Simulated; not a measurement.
# CH3ClF2Ti: one molecule under many settings, part 2 of 2

Gaussian basis; the settings change from run to run. The steps go on from the part before.

### Step 7. BHLYP/cc-pVTZ-DK

File in.yaml:

```yaml
crystal:
  periodic: [false, false, false]
  atoms:
    - {symbol: C, position_ang: [-0.889919, -0.182738, 0.547363]}
    - {symbol: Ti, position_ang: [0.814047, 0.061592, -0.529189]}
    - {symbol: F, position_ang: [1.950674, -1.078199, 0.145678]}
    - {symbol: F, position_ang: [0.375150, -0.317574, -2.175425]}
    - {symbol: Cl, position_ang: [1.402123, 2.150324, -0.243873]}
    - {symbol: H, position_ang: [-1.220163, -1.219736, 0.431852]}
    - {symbol: H, position_ang: [-0.683983, 0.030148, 1.599733]}
    - {symbol: H, position_ang: [-1.655728, 0.499084, 0.168061]}
basis:
  gaussian: {orbitals: cc-pVTZ-DK}
hamiltonian: {xc: {name: BHLYP}}
output: {forces: true}
```

Started as:

```console
dft run in.yaml --threads 4 --pin off --events-out ev --progress --plain --max-ram 10444MiB
```

The program printed:

```text
Functional definition: BHLYP
  name "BHLYP"
  cite "Becke, J. Chem. Phys. 98, 1372 (1993) doi:10.1063/1.464304"
  cite "Becke, Phys. Rev. A 38, 3098 (1988) doi:10.1103/PhysRevA.38.3098"
  cite "Lee, Yang & Parr, Phys. Rev. B 37, 785 (1988) doi:10.1103/PhysRevB.37.785"
  parameter a = 0.5
  exchange = (1 - a)*b88_x + a*exact_x
  correlation = lyp_c
1739 factors; their error is unknown
mean field evaluation 1: about -42315.3443 eV, gradient 7.2e1 eV
mean field evaluation 2: about -42260.9753 eV, gradient 2.2e2 eV
mean field evaluation 4: about -42324.9294 eV, gradient 9.1e0 eV
mean field evaluation 8: about -42325.0994 eV, gradient 1.1e-1 eV
mean field evaluation 16: about -42325.6233 eV, gradient 7.2e-4 eV
mean field -42325.62332445 eV, -1555.4379678355 hartree, gradient 4.0e-5 eV, S^2 0.000000; 0 other end points of the search recorded, 0 dependent functions left out
the calculation of the forces begins
reference -42325.62353187 eV, -1555.4379754581 hartree; 33, 33 occupied and 201, 201 virtual orbitals, 1739 factors
Total energy: -42325.62353187 eV, -1555.4379754581 hartree
Relativity: scalar
Atom 0 at    -0.889919    -0.182738     0.547363 Å, force    -0.199925    -0.044737     0.121013 eV/Å
Atom 1 at     0.814047     0.061592    -0.529189 Å, force    -0.007385    -0.184819    -0.055525 eV/Å
Atom 2 at     1.950674    -1.078199     0.145678 Å, force    -0.062663     0.038219    -0.015205 eV/Å
Atom 3 at     0.375150    -0.317574    -2.175425 Å, force    -0.001831     0.008854     0.074404 eV/Å
Atom 4 at     1.402123     2.150324    -0.243873 Å, force     0.043000     0.151936     0.020585 eV/Å
Atom 5 at    -1.220163    -1.219736     0.431852 Å, force     0.086211     0.303168     0.040777 eV/Å
Atom 6 at    -0.683983     0.030148     1.599733 Å, force    -0.072348    -0.066994    -0.304660 eV/Å
Atom 7 at    -1.655728     0.499084     0.168061 Å, force     0.214942    -0.205626     0.118611 eV/Å
Dipole moment:    -0.308130    -0.050666     0.192546 e Å
```

It took 7 s on 4 threads of Arm Neoverse V1, shared host; peak memory 0.81 GiB.

Largest force 0.320 eV/Å, dipole 1.76 D.

### Step 8. LC-wPBE/def2-mTZVPP

Changes to in.yaml since step 7:

```diff
@@ -12,4 +12,3 @@
 basis:
-  gaussian: {orbitals: cc-pVTZ-DK}
-hamiltonian: {xc: {name: BHLYP}}
-output: {forces: true}
+  gaussian: {orbitals: def2-mTZVPP}
+hamiltonian: {xc: {name: LC-wPBE}}
```

Launched as before.

The program printed:

```text
Functional definition: LC-wPBE
  name "LC-wPBE"
  cite "Vydrov & Scuseria, J. Chem. Phys. 125, 234109 (2006) doi:10.1063/1.2409292"
  cite "Heyd & Scuseria, J. Chem. Phys. 120, 7274 (2004) doi:10.1063/1.1668634"
  cite "Ernzerhof & Perdew, J. Chem. Phys. 109, 3313 (1998) doi:10.1063/1.476928"
  cite "Perdew, Burke & Ernzerhof, Phys. Rev. Lett. 77, 3865 (1996) doi:10.1103/PhysRevLett.77.3865"
  parent pbe
  parameter omega = 0.4/bohr
  exchange = pbe_x_sr(omega) + exact_x_lr(omega)
  correlation = pbe_c
1266 factors; their error is unknown
409 factors; integrals over basis functions are off by at most 2.0e-5 eV
mean field evaluation 1: about -42144.2639 eV, gradient 7.3e1 eV
mean field evaluation 2: about -42079.2611 eV, gradient 2.5e2 eV
mean field evaluation 4: about -42154.1571 eV, gradient 7.6e0 eV
mean field evaluation 8: about -42154.2710 eV, gradient 2.1e-1 eV
mean field evaluation 16: about -42154.2577 eV, gradient 3.2e-4 eV
mean field -42154.25774492 eV, -1549.1403989435 hartree, gradient 5.5e-5 eV, S^2 0.000000; 0 other end points of the search recorded, 0 dependent functions left out
reference -42154.25774492 eV, -1549.1403989438 hartree; 33, 33 occupied and 109, 109 virtual orbitals, 1266 factors
Total energy: -42154.25774492 eV, -1549.1403989438 hartree
```

Run time: 2 s. Hardware: 4 threads of Arm Neoverse V1, shared host; peak memory 0.26 GiB.

### Step 9. wB97/def2-SVPD

Set apart from the defaults: finite nuclei.

Changes to in.yaml since step 8:

```diff
@@ -12,3 +12,4 @@
 basis:
-  gaussian: {orbitals: def2-mTZVPP}
-hamiltonian: {xc: {name: LC-wPBE}}
+  gaussian: {orbitals: def2-SVPD, nuclear_model: gaussian}
+hamiltonian: {xc: {name: wB97}}
+output: {forces: true}
```

The command is unchanged.

The program printed:

```text
Functional definition: wB97
  name "wB97"
  cite "Chai & Head-Gordon, J. Chem. Phys. 128, 084106 (2008) doi:10.1063/1.2834918"
  cite "Becke, J. Chem. Phys. 107, 8554 (1997) doi:10.1063/1.475007"
  parameter omega = 0.4/bohr
  parameter cx1 = 1.13116
  parameter cx2 = -2.74915
  parameter cx3 = 12.0900
  parameter cx4 = -5.71642
  parameter css1 = -2.55352
  parameter css2 = 11.8926
  parameter css3 = -26.9452
  parameter css4 = 17.0927
  parameter cos1 = 3.99051
  parameter cos2 = -17.0066
  parameter cos3 = 1.07292
  parameter cos4 = 8.88211
  # The coefficients of nought are those of the uniform gas.
  exchange = spin_sum(e_x_unif_sr(omega)*poly(b97_u_x, 1, cx1, cx2, cx3, cx4)) + exact_x_lr(omega)
  correlation = spin_sum(e_c_pw_same_spin*poly(b97_u_same, 1, css1, css2, css3, css4))
      + integral(e_c_pw_opposite_spin*poly(b97_u_opposite, 1, cos1, cos2, cos3, cos4))
1383 factors; their error is unknown
546 factors; integrals over basis functions are off by at most 3.7e-5 eV
mean field evaluation 1: about -42141.1044 eV, gradient 6.9e1 eV
mean field evaluation 2: about -42070.5527 eV, gradient 2.4e2 eV
mean field evaluation 4: about -42151.5701 eV, gradient 6.5e0 eV
mean field evaluation 8: about -42151.6691 eV, gradient 1.6e-1 eV
mean field evaluation 16: about -42151.6230 eV, gradient 5.8e-4 eV
mean field -42151.62304727 eV, -1549.0435755909 hartree, gradient 3.8e-5 eV, S^2 0.000000; 0 other end points of the search recorded, 0 dependent functions left out
the calculation of the forces begins
reference -42151.62303219 eV, -1549.0435750366 hartree; 33, 33 occupied and 118, 118 virtual orbitals, 1383 factors
Total energy: -42151.62303219 eV, -1549.0435750366 hartree
Atom 0 at    -0.889919    -0.182738     0.547363 Å, force     0.412317     0.031850    -0.269459 eV/Å
Atom 1 at     0.814047     0.061592    -0.529189 Å, force    -0.281754     0.085823     0.219400 eV/Å
Atom 2 at     1.950674    -1.078199     0.145678 Å, force     0.058592    -0.092487     0.043694 eV/Å
Atom 3 at     0.375150    -0.317574    -2.175425 Å, force    -0.039900    -0.044935    -0.101418 eV/Å
Atom 4 at     1.402123     2.150324    -0.243873 Å, force     0.004473     0.032231     0.007509 eV/Å
Atom 5 at    -1.220163    -1.219736     0.431852 Å, force    -0.062011    -0.272731    -0.047255 eV/Å
Atom 6 at    -0.683983     0.030148     1.599733 Å, force     0.086741     0.066135     0.269122 eV/Å
Atom 7 at    -1.655728     0.499084     0.168061 Å, force    -0.178456     0.194114    -0.121592 eV/Å
Dipole moment:    -0.322567    -0.111750     0.182329 e Å
```

It took 6.5 s on 4 threads of Arm Neoverse V1, shared host; peak memory 0.38 GiB.

Largest force 0.494 eV/Å, dipole 1.86 D.

### Step 10. B3LYP5/x2c-TZVPPall

This run has charge +1, multiplicity 2, coordinates scaled by 0.92.

File in.yaml:

```yaml
crystal:
  periodic: [false, false, false]
  atoms:
    - {symbol: C, position_ang: [-0.818726, -0.168119, 0.503574]}
    - {symbol: Ti, position_ang: [0.748924, 0.056664, -0.486854]}
    - {symbol: F, position_ang: [1.794620, -0.991943, 0.134024]}
    - {symbol: F, position_ang: [0.345138, -0.292168, -2.001391]}
    - {symbol: Cl, position_ang: [1.289953, 1.978298, -0.224363]}
    - {symbol: H, position_ang: [-1.122550, -1.122157, 0.397304]}
    - {symbol: H, position_ang: [-0.629264, 0.027736, 1.471755]}
    - {symbol: H, position_ang: [-1.523270, 0.459157, 0.154616]}
basis:
  gaussian: {orbitals: x2c-TZVPPall}
total_charge: 1
magnetization: {spin_polarized: true, initial_magnetization: 1}
hamiltonian: {xc: {name: B3LYP5}}
output: {forces: true}
```

Same command.

The program printed:

```text
Functional definition: B3LYP5
  name "B3LYP5"
  cite "Stephens, Devlin, Chabalowski & Frisch, J. Phys. Chem. 98, 11623 (1994) doi:10.1021/j100096a001"
  cite "Becke, Phys. Rev. A 38, 3098 (1988) doi:10.1103/PhysRevA.38.3098"
  cite "Lee, Yang & Parr, Phys. Rev. B 37, 785 (1988) doi:10.1103/PhysRevB.37.785"
  cite "Vosko, Wilk & Nusair, Can. J. Phys. 58, 1200 (1980) doi:10.1139/p80-159"
  parameter a0 = 0.2
  parameter ax = 0.72
  parameter ac = 0.81
  exchange = (1 - a0 - ax)*slater_x + ax*b88_x + a0*exact_x
  correlation = (1 - ac)*vwn5_c + ac*lyp_c
1458 factors; their error is unknown
mean field evaluation 1: about -42284.5940 eV, gradient 8.2e1 eV
mean field evaluation 2: about -42201.6671 eV, gradient 1.7e2 eV
mean field evaluation 4: about -42298.0304 eV, gradient 5.5e1 eV
mean field evaluation 8: about -42311.0363 eV, gradient 7.1e-1 eV
mean field evaluation 16: about -42311.1145 eV, gradient 8.7e-3 eV
mean field evaluation 32: about -42310.9241 eV, gradient 1.5e0 eV
mean field -42311.11446932 eV, -1554.9047772439 hartree, gradient 2.1e-5 eV, S^2 0.752473; 5 other end points of the search recorded, 0 dependent functions left out
the calculation of the forces begins
reference -42311.11472366 eV, -1554.9047865910 hartree; 33, 32 occupied and 208, 209 virtual orbitals, 1458 factors
Total energy: -42311.11472366 eV, -1554.9047865910 hartree
Relativity: scalar
Atom 0 at    -0.818726    -0.168119     0.503574 Å, force    -4.815406    -0.896746     2.974771 eV/Å
Atom 1 at     0.748924     0.056664    -0.486854 Å, force     1.645957     2.333503    -0.352593 eV/Å
Atom 2 at     1.794620    -0.991943     0.134024 Å, force     3.763857    -3.713236     2.161303 eV/Å
Atom 3 at     0.345138    -0.292168    -2.001391 Å, force    -1.372418    -1.233541    -5.405583 eV/Å
Atom 4 at     1.289953     1.978298    -0.224363 Å, force     1.165112     3.547168     0.371547 eV/Å
Atom 5 at    -1.122550    -1.122157     0.397304 Å, force    -0.297040    -3.862022    -1.063384 eV/Å
Atom 6 at    -0.629264     0.027736     1.471755 Å, force     1.863696     0.991328     3.469085 eV/Å
Atom 7 at    -1.523270     0.459157     0.154616 Å, force    -1.953759     2.833546    -2.155145 eV/Å
Dipole moment:    -0.929876    -0.192472     0.568106 e Å
```

Wall time 19 s (4 threads of Arm Neoverse V1, shared host); peak memory 0.98 GiB.

Largest force 5.731 eV/Å, ⟨S²⟩ 0.752.

### Step 11. The runs in one table

```tsv
level	charge	multiplicity	geometry	functions	energy (eV)	time
SPW92/def2-SVP	0	1	relaxed	106	-42011.228	0.8 s
B2PLYP/def2-mTZVP	0	1	scaled	121	-42149.806	7 s
PBEsol/def2-SVPD	-1	2	relaxed	151	-42070.783	11 s
RPA/cc-pVDZ	0	1	relaxed	118	-42109.615	1.9 s
revPBE0/aug-pcseg-2	0	1	relaxed	338	-42159.509	13 s
BHLYP/cc-pVTZ-DK	0	1	relaxed	234	-42325.624	7 s
LC-wPBE/def2-mTZVPP	0	1	relaxed	142	-42154.258	2 s
wB97/def2-SVPD	0	1	relaxed	151	-42151.623	6.5 s
B3LYP5/x2c-TZVPPall	1	2	scaled	241	-42311.115	19 s
```

### Step 12. What came out

This closing draws on all 2 parts.

| quantity | value |
| --- | --- |
| runs | 9 |
| quickest | SPW92/def2-SVP, 0.8 s |
| slowest | B3LYP5/x2c-TZVPPall, 19 s |
| spread of total energies, same state and geometry | 314.4 eV |
| dipole, same state and geometry | 1.30 to 1.86 D |

B3LYP5/x2c-TZVPPall took 23 times as long as SPW92/def2-SVP. The jobs differ in tasks and options as well as level. The totals spread over 314 eV; they can't be compared across methods or bases. Some of these runs are scalar-relativistic and others not, which shifts the totals of all-electron atoms past neon by eV; core potentials, where a basis has them, take the core out of the total altogether. At the PBE0-D4/def2-TZVP geometry and in the same state, runs without warnings or point charges leave forces up to 0.86 eV/Å (SPW92/def2-SVP), against 3.7 eV/Å where the atoms were moved. At that geometry and state the dipole changes by 43 % between the lowest and highest value.
